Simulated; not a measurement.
# HfBiO4: from a guess to a relaxed structure, part 3 of 3

Aim: relax a trial structure of HfBiO4 and see where it ends.

DFT PBE, scalar-relativistic, plane waves, PAW. Earlier steps stand in the parts before.

**4. Full relaxation**

The end of the coarse run is made exact in the group found at a tolerance of 0.06 Å and reduced to its primitive cell.

input.yaml reads:

```yaml
crystal:
  lattice:
    - [0.0, 3.3245939173, 3.3245939173]
    - [3.3245939173, 0.0, 3.3245939173]
    - [3.3245939173, 3.3245939173, 0.0]
  atoms:
    - { symbol: Hf, position: [0.25, 0.25, 0.25] }
    - { symbol: Bi, position: [0.0, 0.0, 0.0] }
    - { symbol: O, position: [0.6215556155, 0.6215556155, 0.1353331535] }
    - { symbol: O, position: [0.6215556155, 0.1353331535, 0.6215556155] }
    - { symbol: O, position: [0.1353331535, 0.6215556155, 0.6215556155] }
    - { symbol: O, position: [0.6215556155, 0.6215556155, 0.6215556155] }
basis:
  ecutwfc: 420
kpoints:
  mp_grid: { grid: [10, 10, 10] }
hamiltonian:
  xc: pbe
scf:
  occupations: { method: gaussian, width: 0.1 }
output:
  forces: true
  stress: true
  eigenvalues: true
relax:
  adjacent_minimum: "off"
  f_tol: 0.01
  max_steps: 80
  cell: { stress_tol: 0.05 }
```

On the command line:

```
> dft run input.yaml --threads 1 --pin off --max-ram 2560MiB --backend cpu --events-out ev --progress --plain --runs-dir out
```

Log:

```text
Warning: RAYON_NUM_THREADS=1 ignored (pool sized by the plan → 1); use --threads N
Engine: dft, x86_64-unknown-linux-gnu
Pseudopotentials: kind: paw
Pseudopotential: Hf, paw, valence charge 26, recommended cutoff 420 eV (normal), Hf.paw
Pseudopotential: Bi, paw, valence charge 15, recommended cutoff 420 eV (normal), Bi.paw
Pseudopotential: O, paw, valence charge 6, recommended cutoff 420 eV (normal), O.paw
Functional definition: PBE
  parameter kappa = 0.804
  parameter beta = 0.06672455060314922
  exchange = pbe_x(kappa = kappa, mu = beta*pi^2/3)
  correlation = pbe_c(beta = beta)
Crystal: 6 atoms, lattice volume = 73.493 Å³
Basis set: ecut = 420 eV, 1459 PW (Γ), exchange–correlation on 64×64×64 points (8 copies of the dense FFT grid, shifted against one another)
Bands: 39, of which v1, the nominal top of the filled ones, is band 33 counted from 1 (32 counted from 0)
Symmetry: 24 space group operations
Space group: F-43m (ITA 216), of the structure as read, at distance tolerance 4.2e-5 Å
k-points: 47 of 1000 (time reversal used)
Non-local potential: Hf, projectors of the file, l = 0: 3, l = 1: 2, l = 2: 2, l = 3: 3
Non-local potential: Bi, projectors of the file, l = 0: 2, l = 1: 2, l = 2: 2, l = 3: 2
Non-local potential: O, projectors of the file, l = 0: 2, l = 1: 2, l = 2: 1
PAW form: soft (Blöchl's): semilocal exchange-correlation on the pseudo side does not see the compensation charge
PAW one-centre angular grid: Hf, 590 points (default); XC on 64 Gauss nodes
PAW one-centre angular grid: Bi, 590 points (default); XC on 64 Gauss nodes
PAW one-centre angular grid: O, 110 points (default); XC on 64 Gauss nodes
Initial density: superposition of atomic densities (neutral atoms: chi_scale 0, normalization atom), corrected by the library's trained network
Initial wavefunctions: pseudopotential atomic-orbital guess
Functional: x = pbe(κ = 0.804, μ = 0.2195149727645171), c = pbe(β = 0.06672455060314922)
SCF iter   1: F=—  HF=-30375.163403 eV  |F-HF|=—  |Δ(HF+E_count)|=         —  Δρ=3.22e-2  dr2=1.05e0  ethr=1.77e-3  ⟨swp⟩=5.8  Hψ=6427  notcnv=0
preconditioner: auto → Kerker (q_TF=auto, 2.673 Å⁻¹)  [metal: Δε(μ)=0.009 eV  Ē_g=15.059 eV  σ=0.100 eV  W_gap=0.05  n_scr=26 (ndim 8)  ℏωp=34.4 eV  f_vac=0.000  D(μ)=6.76/eV (n_scr^D=64)]
SCF iter   2: F=—  HF=-30375.078069 eV  |F-HF|=—  |Δ(HF+E_count)|=   8.53e-2  Δρ=1.09e-2  dr2=2.02e-1  ethr=1.62e-3  ⟨swp⟩=1.0  Hψ=2209  notcnv=0
SCF iter   3: F=—  HF=-30375.057753 eV  |F-HF|=—  |Δ(HF+E_count)|=   2.03e-2  Δρ=3.89e-3  dr2=7.26e-3  ethr=3.11e-4  ⟨swp⟩=1.0  Hψ=1802  notcnv=0  defer=2
SCF iter   4: F=—  HF=-30375.056800 eV  |F-HF|=—  |Δ(HF+E_count)|=   9.53e-4  Δρ=1.24e-3  dr2=1.33e-3  ethr=1.12e-5  ⟨swp⟩=2.0  Hψ=3333  notcnv=0  defer=2
SCF iter   5: F=—  HF=-30375.056231 eV  |F-HF|=—  |Δ(HF+E_count)|=   5.69e-4  Δρ=5.76e-4  dr2=2.62e-4  ethr=2.05e-6  ⟨swp⟩=2.0  Hψ=3178  notcnv=0  defer=2
SCF iter   6: F=—  HF=-30375.056227 eV  |F-HF|=—  |Δ(HF+E_count)|=   3.94e-6  Δρ=5.50e-4  dr2=2.98e-4  ethr=4.03e-7  ⟨swp⟩=2.1  Hψ=2824  notcnv=0  defer=2
SCF iter   7: F=—  HF=-30375.056207 eV  |F-HF|=—  |Δ(HF+E_count)|=   2.00e-5  Δρ=1.87e-4  dr2=3.22e-5  ethr=4.03e-7  ⟨swp⟩=1.0  Hψ=1802  notcnv=0  defer=2
SCF iter   8: F=—  HF=-30375.056204 eV  |F-HF|=—  |Δ(HF+E_count)|=   2.82e-6  Δρ=3.29e-5  dr2=1.03e-6  ethr=4.96e-8  ⟨swp⟩=1.0  Hψ=1803  notcnv=0  defer=3
SCF iter   9: F=-30375.056204 eV  HF=-30375.056204 eV  |F-HF|=4.30e-8  |Δ(HF+E_count)|=   9.67e-8  Δρ=7.13e-6  dr2=5.39e-8  ethr=1.54e-10  ⟨swp⟩=6.7  Hψ=7971  notcnv=0
SCF 1 converged in 9 iterations: F = -30375.056204 eV  dr2 = 5.39e-8
relax step   1: F+E_penalty+E_count = -30375.05620388 eV  Δ(F+E_penalty+E_count) = +0.000e0 eV  max|allowed force component| = 2.605e-2 eV/Å  Δτ_max = 0.0000 Å  P = +0.180 GPa  Ω = 73.493 Å³  (9 SCF iters, dr2 threshold 1.00e-7 eV, accepted)
Crystal: 6 atoms, lattice volume = 73.631 Å³
Initial density: handed on by an earlier stage of this run
Initial wavefunctions: those handed on with the density
iter 1 solved again at ethr=1.73e-6 eV; its pass at ethr=3.10e-3 eV (dr2=1.13e-3 eV) is discarded
SCF iter   1: F=—  HF=-30375.055964 eV  |F-HF|=—  |Δ(HF+E_count)|=         —  Δρ=9.74e-4  dr2=1.11e-3  ethr=1.73e-6  ⟨swp⟩=1.0  Hψ=6458  notcnv=0
preconditioner: auto → Kerker (q_TF=auto, 2.672 Å⁻¹)  [metal: Δε(μ)=0.007 eV  Ē_g=15.012 eV  σ=0.100 eV  W_gap=0.04  n_scr=26 (ndim 8)  ℏωp=34.3 eV  f_vac=0.000  D(μ)=8.21/eV (n_scr^D=112)]
SCF iter   2: F=—  HF=-30375.055879 eV  |F-HF|=—  |Δ(HF+E_count)|=   8.49e-5  Δρ=3.74e-4  dr2=2.20e-4  ethr=1.71e-6  ⟨swp⟩=1.0  Hψ=1833  notcnv=0
SCF iter   3: F=—  HF=-30375.055850 eV  |F-HF|=—  |Δ(HF+E_count)|=   2.85e-5  Δρ=1.31e-4  dr2=1.72e-5  ethr=3.38e-7  ⟨swp⟩=1.0  Hψ=1833  notcnv=0
SCF iter   4: F=—  HF=-30375.055852 eV  |F-HF|=—  |Δ(HF+E_count)|=   1.28e-6  Δρ=5.12e-5  dr2=1.95e-6  ethr=2.64e-8  ⟨swp⟩=2.0  Hψ=3367  notcnv=0
SCF iter   5: F=—  HF=-30375.055850 eV  |F-HF|=—  |Δ(HF+E_count)|=   1.91e-6  Δρ=2.46e-5  dr2=4.65e-7  ethr=3.00e-9  ⟨swp⟩=2.0  Hψ=3265  notcnv=0
SCF iter   6: F=-30375.055850 eV  HF=-30375.055850 eV  |F-HF|=1.49e-8  |Δ(HF+E_count)|=   4.23e-8  Δρ=4.10e-6  dr2=2.71e-8  ethr=1.24e-10  ⟨swp⟩=3.0  Hψ=7606  notcnv=0
SCF 2 converged in 6 iterations: F = -30375.055850 eV  dr2 = 2.71e-8
relax step   2: F+E_penalty+E_count = -30375.05584969 eV  Δ(F+E_penalty+E_count) = +3.542e-4 eV  max|allowed force component| = 1.728e-3 eV/Å  Δτ_max = 0.0028 Å  P = -0.118 GPa  Ω = 73.631 Å³  energy of the carried Pulay correction = -6.460e-4 eV  (6 SCF iters, dr2 threshold 8.09e-8 eV, accepted)
Crystal: 6 atoms, lattice volume = 73.552 Å³
iter 1 solved again at ethr=2.58e-7 eV; its pass at ethr=3.10e-3 eV (dr2=1.67e-4 eV) is discarded
SCF iter   1: F=—  HF=-30375.056243 eV  |F-HF|=—  |Δ(HF+E_count)|=         —  Δρ=3.25e-4  dr2=1.63e-4  ethr=2.58e-7  ⟨swp⟩=1.0  Hψ=6464  notcnv=0
preconditioner: auto → Kerker (q_TF=auto, 2.673 Å⁻¹)  [metal: Δε(μ)=0.008 eV  Ē_g=15.016 eV  σ=0.100 eV  W_gap=0.04  n_scr=26 (ndim 8)  ℏωp=34.4 eV  f_vac=0.000  D(μ)=8.11/eV (n_scr^D=112)]
SCF iter   2: F=—  HF=-30375.056236 eV  |F-HF|=—  |Δ(HF+E_count)|=   7.03e-6  Δρ=1.44e-4  dr2=3.77e-5  ethr=2.50e-7  ⟨swp⟩=1.0  Hψ=1833  notcnv=0
SCF iter   3: F=—  HF=-30375.056244 eV  |F-HF|=—  |Δ(HF+E_count)|=   7.46e-6  Δρ=4.28e-5  dr2=2.78e-6  ethr=5.81e-8  ⟨swp⟩=1.3  Hψ=1852  notcnv=0
SCF iter   4: F=—  HF=-30375.056241 eV  |F-HF|=—  |Δ(HF+E_count)|=   3.25e-6  Δρ=1.93e-5  dr2=2.14e-7  ethr=4.27e-9  ⟨swp⟩=2.0  Hψ=3345  notcnv=0
SCF iter   5: F=—  HF=-30375.056241 eV  |F-HF|=—  |Δ(HF+E_count)|=   1.33e-7  Δρ=8.29e-6  dr2=4.37e-8  ethr=3.29e-10  ⟨swp⟩=2.4  Hψ=3421  notcnv=0
SCF iter   6: F=-30375.056241 eV  HF=-30375.056241 eV  |F-HF|=1.67e-9  |Δ(HF+E_count)|=   2.10e-9  Δρ=1.57e-6  dr2=3.25e-9  ethr=5.39e-11  ⟨swp⟩=4.0  Hψ=6166  notcnv=0
SCF 3 converged in 6 iterations: F = -30375.056241 eV  dr2 = 3.25e-9
relax step   3: F+E_penalty+E_count = -30375.05624055 eV  Δ(F+E_penalty+E_count) = -3.909e-4 eV  max|allowed force component| = 1.380e-3 eV/Å  Δτ_max = 0.0005 Å  P = +0.030 GPa  Ω = 73.552 Å³  energy of the carried Pulay correction = -2.773e-4 eV  (6 SCF iters, dr2 threshold 3.50e-8 eV, accepted)
Initial wavefunctions: pseudopotential atomic-orbital guess (no wavefunctions were taken with the density)
iter 1 solved again at ethr=1.17e-7 eV; its pass at ethr=3.10e-3 eV (dr2=7.61e-5 eV) is discarded
SCF iter   1: F=—  HF=-30375.056417 eV  |F-HF|=—  |Δ(HF+E_count)|=         —  Δρ=5.92e-6  dr2=9.17e-9  ethr=1.17e-7  ⟨swp⟩=4.0  Hψ=11811  notcnv=0
eigensolver tolerance schedule: the retry pair's looser diagonalisation over-reported the residual by 8292.87 of it (diagonalisation noise at 0.46 of the residual, at the tolerance the schedule requests for it); recorded, not acted on — ethr = c·dr2/N_el stays at c = 1.0e-1
preconditioner: auto → Kerker (q_TF=auto, 2.673 Å⁻¹)  [metal: Δε(μ)=0.008 eV  Ē_g=15.016 eV  σ=0.100 eV  W_gap=0.04  n_scr=26 (ndim 8)  ℏωp=34.4 eV  f_vac=0.000  D(μ)=8.13/eV (n_scr^D=112)]
SCF iter   2: F=—  HF=-30375.056427 eV  |F-HF|=—  |Δ(HF+E_count)|=   9.78e-6  Δρ=2.93e-6  dr2=2.64e-9  ethr=1.41e-11  ⟨swp⟩=3.8  Hψ=5097  notcnv=0
SCF iter   3: F=—  HF=-30375.056427 eV  |F-HF|=—  |Δ(HF+E_count)|=   1.13e-9  Δρ=8.82e-7  dr2=6.38e-10  ethr=4.06e-12  ⟨swp⟩=2.0  Hψ=2848  notcnv=0
SCF iter   4: F=—  HF=-30375.056427 eV  |F-HF|=—  |Δ(HF+E_count)|=  1.46e-11  Δρ=4.64e-7  dr2=2.09e-10  ethr=1.00e-12  ⟨swp⟩=2.0  Hψ=3339  notcnv=0
iter 5 did not close the SCF: its close was put off for the readings that it lacked (scf_convergence_deferred on its scf_iter line)
SCF iter   5: F=-30375.056427 eV  HF=-30375.056427 eV  |F-HF|=2.18e-11  |Δ(HF+E_count)|=  4.37e-11  Δρ=1.86e-7  dr2=4.81e-11  ethr=1.00e-12  ⟨swp⟩=2.0  Hψ=3266  notcnv=0
SCF iter   6: F=-30375.056427 eV  HF=-30375.056427 eV  |F-HF|=3.64e-12  |Δ(HF+E_count)|=  1.09e-11  Δρ=6.86e-8  dr2=3.82e-12  ethr=1.00e-12  ⟨swp⟩=3.0  Hψ=5927  notcnv=0
SCF 4 converged in 6 iterations: F = -30375.056427 eV  dr2 = 3.82e-12
relax step   4: F+E_penalty+E_count = -30375.05642662 eV  Δ(F+E_penalty+E_count) = -1.861e-4 eV  max|allowed force component| = 1.391e-3 eV/Å  Δτ_max = 0.0000 Å  P = +0.036 GPa  Ω = 73.552 Å³  stress off target by 3.63e-2 GPa  SCF on the basis re-selected at this cell (its energy is not comparable with the rows above)  (6 SCF iters)
basis re-selected at this cell: Δ(F+E_penalty+E_count) = -1.861e-4 eV, ΔP = +0.006 GPa vs the last step (what re-selecting the basis moved, of the pressure what is left beyond the Pulay correction that the steps carried, after the strain that the cell walked since its last selection, with what the two solves' SCF thresholds leave and, on support functions, any second-order correction that the steps lacked; it is no measure of the basis error at this ecutwfc). This SCF's stress stands 3.63e-2 GPa from its target on what of the cell is left free (relax.cell.stress_tol is 5.00e-2 GPa) and its largest allowed force component is 1.39e-3 eV/Å (relax.f_tol is 1.00e-2 eV/Å): within both
SCF converged after 6 iterations
Free energy (F): -30375.056427 eV
Harris-Foulkes:  -30375.056427 eV  (|F-HF|=3.64e-12)
Internal energy: -30375.015755 eV  (E = F + TS)
E sigma→0 (E₀):  -30375.036091 eV
Entropy (-TS):   -0.040672 eV (-6.779 meV/atom)
Fermi energy:    14.042599 eV
--- Per-component energies (eV) ---
  E_band       = -56.148034
  E_kinetic    = 1402.907110
  E_local      = -7654.934855  (includes V_loc(G=0)·N_el)
  E_nonlocal   = -489.998105
  E_hartree    = 3228.310645
  E_xc         = -740.315446
  E_vxc        = -779.047778  (∫ρ·V_xc dr)
  E_paw        = -18213.840762  (= ΣΔE_a)
  E_vpaw       = 1008.295806  (= ΣTr[D̂ρ^β])
  E_aug_tail   = 0.008465  (compensation charges beyond the density's cutoff)
  E_ewald      = -7907.152807
  E_smearing   = -0.040672  (= −TS)
  E_closure    = 0.000000  (closes the sum)
  Σ components = -30375.056427   (vs F -30375.056427, Δ=0.00e0)
--- Forces (eV/Å), atoms counted from 1 ---
  atom   1  Hf    -0.00000000    -0.00000000     0.00000000
  atom   2  Bi     0.00000000    -0.00000000     0.00000000
  atom   3  O      0.00139112     0.00139112    -0.00139112
  atom   4  O      0.00139112    -0.00139112     0.00139112
  atom   5  O     -0.00139112     0.00139112     0.00139112
  atom   6  O     -0.00139112    -0.00139112    -0.00139112
  max |Σ_I F_I| component: 1.21e-16 eV/Å
--- Stress (GPa, compression-positive) ---
        0.036258       0.000000       0.000000
        0.000000       0.036258      -0.000000
        0.000000       0.000000       0.036258
  P = ⅓ Tr σ = 0.0363 GPa (0.363 kbar)
--- Band table (eV; the first three rows and the last of 47) ---
  k-point 0: bands = ["-49.4135", "-17.9961", "-17.9961", "-17.9961", "-9.0995", "-9.0995", "-9.0995", "-9.0611", "-9.0611", "-5.5569", "-2.5499", "-2.5499", "-2.5499", "0.5900", "0.6154", "0.6154", "0.6154", "0.6166", "0.6166", "0.6166", "3.7134", "8.1243", "8.2366", "8.2366", "8.2366", "9.5061", "9.5061", "13.4157", "13.4157", "13.4157", "13.5898", "13.5898", "13.5898", "14.7450", "14.7450", "14.7450", "17.4428", "17.4428", "18.9933"]
  k-point 1: bands = ["-49.4134", "-17.9974", "-17.9961", "-17.9961", "-9.1017", "-9.0998", "-9.0998", "-9.0612", "-9.0612", "-5.5008", "-2.6229", "-2.5521", "-2.5521", "0.5912", "0.6138", "0.6138", "0.6152", "0.6167", "0.6179", "0.6179", "3.6146", "8.1386", "8.2612", "8.2612", "8.5822", "9.5612", "9.5612", "13.2135", "13.2135", "13.3317", "13.4196", "13.7082", "13.7082", "14.5203", "14.7260", "14.7260", "17.4004", "17.4004", "18.5332"]
  k-point 2: bands = ["-49.4134", "-18.0009", "-17.9962", "-17.9962", "-9.1078", "-9.1004", "-9.1004", "-9.0617", "-9.0617", "-5.3399", "-2.8271", "-2.5578", "-2.5578", "0.5939", "0.6119", "0.6119", "0.6148", "0.6167", "0.6186", "0.6186", "3.4046", "8.3315", "8.3387", "8.3387", "9.2634", "9.7114", "9.7114", "12.7689", "12.7689", "12.8533", "13.4290", "13.9381", "13.9381", "14.0124", "14.6753", "14.6753", "17.2679", "17.2679", "18.2208"]
  k-point 46: bands = ["-49.4132", "-18.0062", "-18.0025", "-17.9988", "-9.1229", "-9.1106", "-9.1032", "-9.0751", "-9.0597", "-4.1949", "-3.8972", "-2.6844", "-2.6669", "0.6023", "0.6103", "0.6105", "0.6142", "0.6176", "0.6191", "0.6220", "2.7814", "8.0184", "9.0533", "9.6766", "10.7498", "10.7550", "10.9332", "11.1629", "11.6202", "12.1956", "12.5488", "13.4765", "13.8801", "13.9725", "14.9461", "15.8104", "16.4605", "16.9918", "17.1026"]
--- Relaxed structure (3 steps of the walk, 3 accepted, 1 SCFs on fresh bases) ---
  F+E_penalty+E_count = -30375.05642662 eV   max|allowed force component| = 1.391e-3 eV/Å   (the final SCF, on the basis selected at the relaxed cell)
  cell:  # Å, volume = 73.5521 Å³
    - [-3.655929433602586e-33, 3.3254849748186097, 3.3254849748186097]
    - [3.3254849748186097, -6.815060093997851e-33, 3.3254849748186097]
    - [3.3254849748186097, 3.3254849748186097, -6.420168761448444e-33]
  atoms:
    - { symbol: Hf, position: [0.24999999999999997, 0.24999999999999997, 0.24999999999999997] }
    - { symbol: Bi, position: [-1.3588152912507461e-21, 2.0382229368746325e-20, 1.3588152912508123e-21] }
    - { symbol: O, position: [0.6218363907144455, 0.6218363907144455, 0.13449082785666355] }
    - { symbol: O, position: [0.6218363907144455, 0.13449082785666355, 0.6218363907144455] }
    - { symbol: O, position: [0.13449082785666355, 0.6218363907144455, 0.6218363907144455] }
    - { symbol: O, position: [0.6218363907144455, 0.6218363907144455, 0.6218363907144455] }
```

It took 1.7 min on 1 thread of Intel Xeon at 2.50GHz (Skylake/Cascade Lake), shared host; peak memory 0.44 GiB.

Relaxation path:

```
step  E - E(step 1) (eV/cell)  largest force component (eV/Å)  pressure (GPa)  volume (Å³)
   1                   0.0000                          0.0260            0.18        73.49
   2                   0.0004                          0.0017           -0.12        73.63
   3                   0.0000                          0.0014            0.03        73.55
   4                  -0.0002                          0.0014            0.04        73.55
```

Step 1 is the start. Step 4 repeats the geometry before it on a plane-wave basis chosen anew for that cell, so its energy need not be comparable with the rows above.

Lengths and angles in the start's conventional setting:

|  | before | after | change |
| --- | --- | --- | --- |
| a (Å) | 6.649 | 6.651 | 0.0 % |
| b (Å) | 6.649 | 6.651 | 0.0 % |
| c (Å) | 6.649 | 6.651 | 0.0 % |
| volume (Å³/atom) | 12.25 | 12.26 | +0.1 % |
| shortest distance (Å) | 2.286 | 2.292 | +0.3 % |
| space group (0.01 Å) | F-43m | F-43m | same |

The run keeps the 24 symmetry operations of the start, so it could not have lowered the symmetry.

**5. Changed: xc r2scan, occupations.method tetrahedron, ecutwfc left out, width left out**

input.yaml reads:

```yaml
crystal:
  lattice:
    - [0.0, 3.3254849748, 3.3254849748]
    - [3.3254849748, 0.0, 3.3254849748]
    - [3.3254849748, 3.3254849748, 0.0]
  atoms:
    - { symbol: Hf, position: [0.25, 0.25, 0.25] }
    - { symbol: Bi, position: [0.0, 0.0, 0.0] }
    - { symbol: O, position: [0.6218363907, 0.6218363907, 0.1344908279] }
    - { symbol: O, position: [0.6218363907, 0.1344908279, 0.6218363907] }
    - { symbol: O, position: [0.1344908279, 0.6218363907, 0.6218363907] }
    - { symbol: O, position: [0.6218363907, 0.6218363907, 0.6218363907] }
kpoints:
  mp_grid: { grid: [10, 10, 10] }
hamiltonian:
  xc: r2scan
scf:
  occupations: { method: tetrahedron }
output:
  forces: true
  eigenvalues: true
  stress: true
```

On the command line:

```
> dft run input.yaml --threads 1 --pin off --max-ram 2560MiB --backend cpu --events-out ev --progress --plain --runs-dir out
```

Log, cut to the lines that bear on the results:

```text
Warning: output.forces, output.stress, relax.cell or npt_langevin: where a Kohn–Sham band that disperses or a degenerate level is filled in part under the method tetrahedron, the forces or the stress that this run publishes need not agree with its energy (scf.occupations.method in the [...]
Warning: RAYON_NUM_THREADS=1 ignored (pool sized by the plan → 1); use --threads N
[...]
Pseudopotentials: kind: paw
Pseudopotential: Hf, paw, valence charge 26, recommended cutoff 500 eV (meta_gga), Hf.paw
Pseudopotential: Bi, paw, valence charge 15, recommended cutoff 500 eV (meta_gga), Bi.paw
[...]
Fermi energy:    13.901781 eV
[...]
--- Forces (eV/Å), atoms counted from 1 ---
  atom   1  Hf    -0.00000000     0.00000000     0.00000000
  atom   2  Bi     0.00000000    -0.00000000     0.00000000
  atom   3  O      0.00791492     0.00791492    -0.00791492
  atom   4  O      0.00791492    -0.00791492     0.00791492
  atom   5  O     -0.00791492     0.00791492     0.00791492
  atom   6  O     -0.00791492    -0.00791492    -0.00791492
[...]
--- Stress (GPa, compression-positive) ---
       -4.315318       0.000000       0.000000
       -0.000000      -4.315318      -0.000000
       -0.000000      -0.000000      -4.315318
  P = ⅓ Tr σ = -4.3153 GPa (-43.153 kbar)
--- Band table (eV; the first three rows and the last of 47) ---
[...]
```

Run time: 46 s. Hardware: 1 thread of Intel Xeon at 2.50GHz (Skylake/Cascade Lake), shared host; peak memory 0.62 GiB.

```csv
run,ending,energy change,pressure (GPa),gap (eV),force (eV/Å),cycles,time
step 4,converged,-,0.0,0.00,0.00,-,1.7 min
variant,converged,not comparable,-4.3,0.00,0.01,9,46 s
```

Total energies don't compare across a change of functional; the pressure goes from 0.0 to -4.3 GPa. The smearing and cutoff changed too.

**6. What came out**

The summary covers parts 1 to 3. Changes of volume or cell count from the first structure of part 1.

```
                                                              quantity                                                                      value
                                symmetry at the end (tolerance 0.05 Å)                                                space group F-43m (No. 216)
                                                     conventional cell  a = 6.651 Å, b = 6.651 Å, c = 6.651 Å, α = 90.00°, β = 90.00°, γ = 90.00°
                                                                volume                                                              12.26 Å³/atom
energy over the elements (uncorrected; H, N, O, F and Cl as molecules)                                                              +0.46 eV/atom
                                                       gap on the mesh                                                               none (metal)
```

The space group F-43m (No. 216) is kept, and the volume per atom shrinks by 10.1 % from the first guess. The formation energy is positive, so the separate elements lie lower. No finished test with a distortion of lower symmetry is shown, so the end may be a saddle point. Spin-orbit coupling is left out for Bi, Hf. The final runs have no spin polarisation, so a magnetic state may lie lower.
